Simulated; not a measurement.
**MoPd: equation of state with r2SCAN**

MoPd:

```xyz
2
Lattice="2.7939 0.0000 0.0000 -1.3969 2.4196 0.0000 0.0000 0.0000 4.5664" Properties=species:S:1:pos:R:3 pbc="T T T"
Pd    0.0000    1.6131    0.0000
Mo    1.3969    0.8065    2.2832
```

The cell comes from a database or a generator and needn't be the stable form of this composition.

```json
{
  "Program": "unnamed code",
  "Task": "equation of state",
  "Functional": "r2SCAN",
  "Potentials or basis": "built-in PAW",
  "Cutoff": "500 eV",
  "Density cutoff": "2000 eV",
  "k mesh": "11 × 11 × 6",
  "Occupations": "fermi-dirac, width 0.05 eV",
  "Spin": "no spin polarisation"
}
```

```
Equilibrium volume                        : 15.01 Å³/atom
Bulk modulus at fixed shape and positions : 243 GPa
Pressure derivative of the bulk modulus   : 4.8
```

Energy against volume, from the lowest point:
```csv
volume (Å³/atom),energy (meV/atom)
14.508,13.17
14.817,1.40
15.126,0.00
15.434,7.84
15.743,23.83
16.052,47.11
16.361,76.82
```


Caveat: the cell was scaled at fixed shape and fractional positions, which overstates the stiffness of a crystal with free parameters, most of all of layers and chains; the PAW data sets were made with another functional, which shifts forces and pressure a little.

A run of the r2SCAN equation of state behind this (2 atoms in its input) took 47 s of wall time on one thread of Intel Xeon at 2.3 GHz. The host was shared, so the time is rough. The program was a development build.
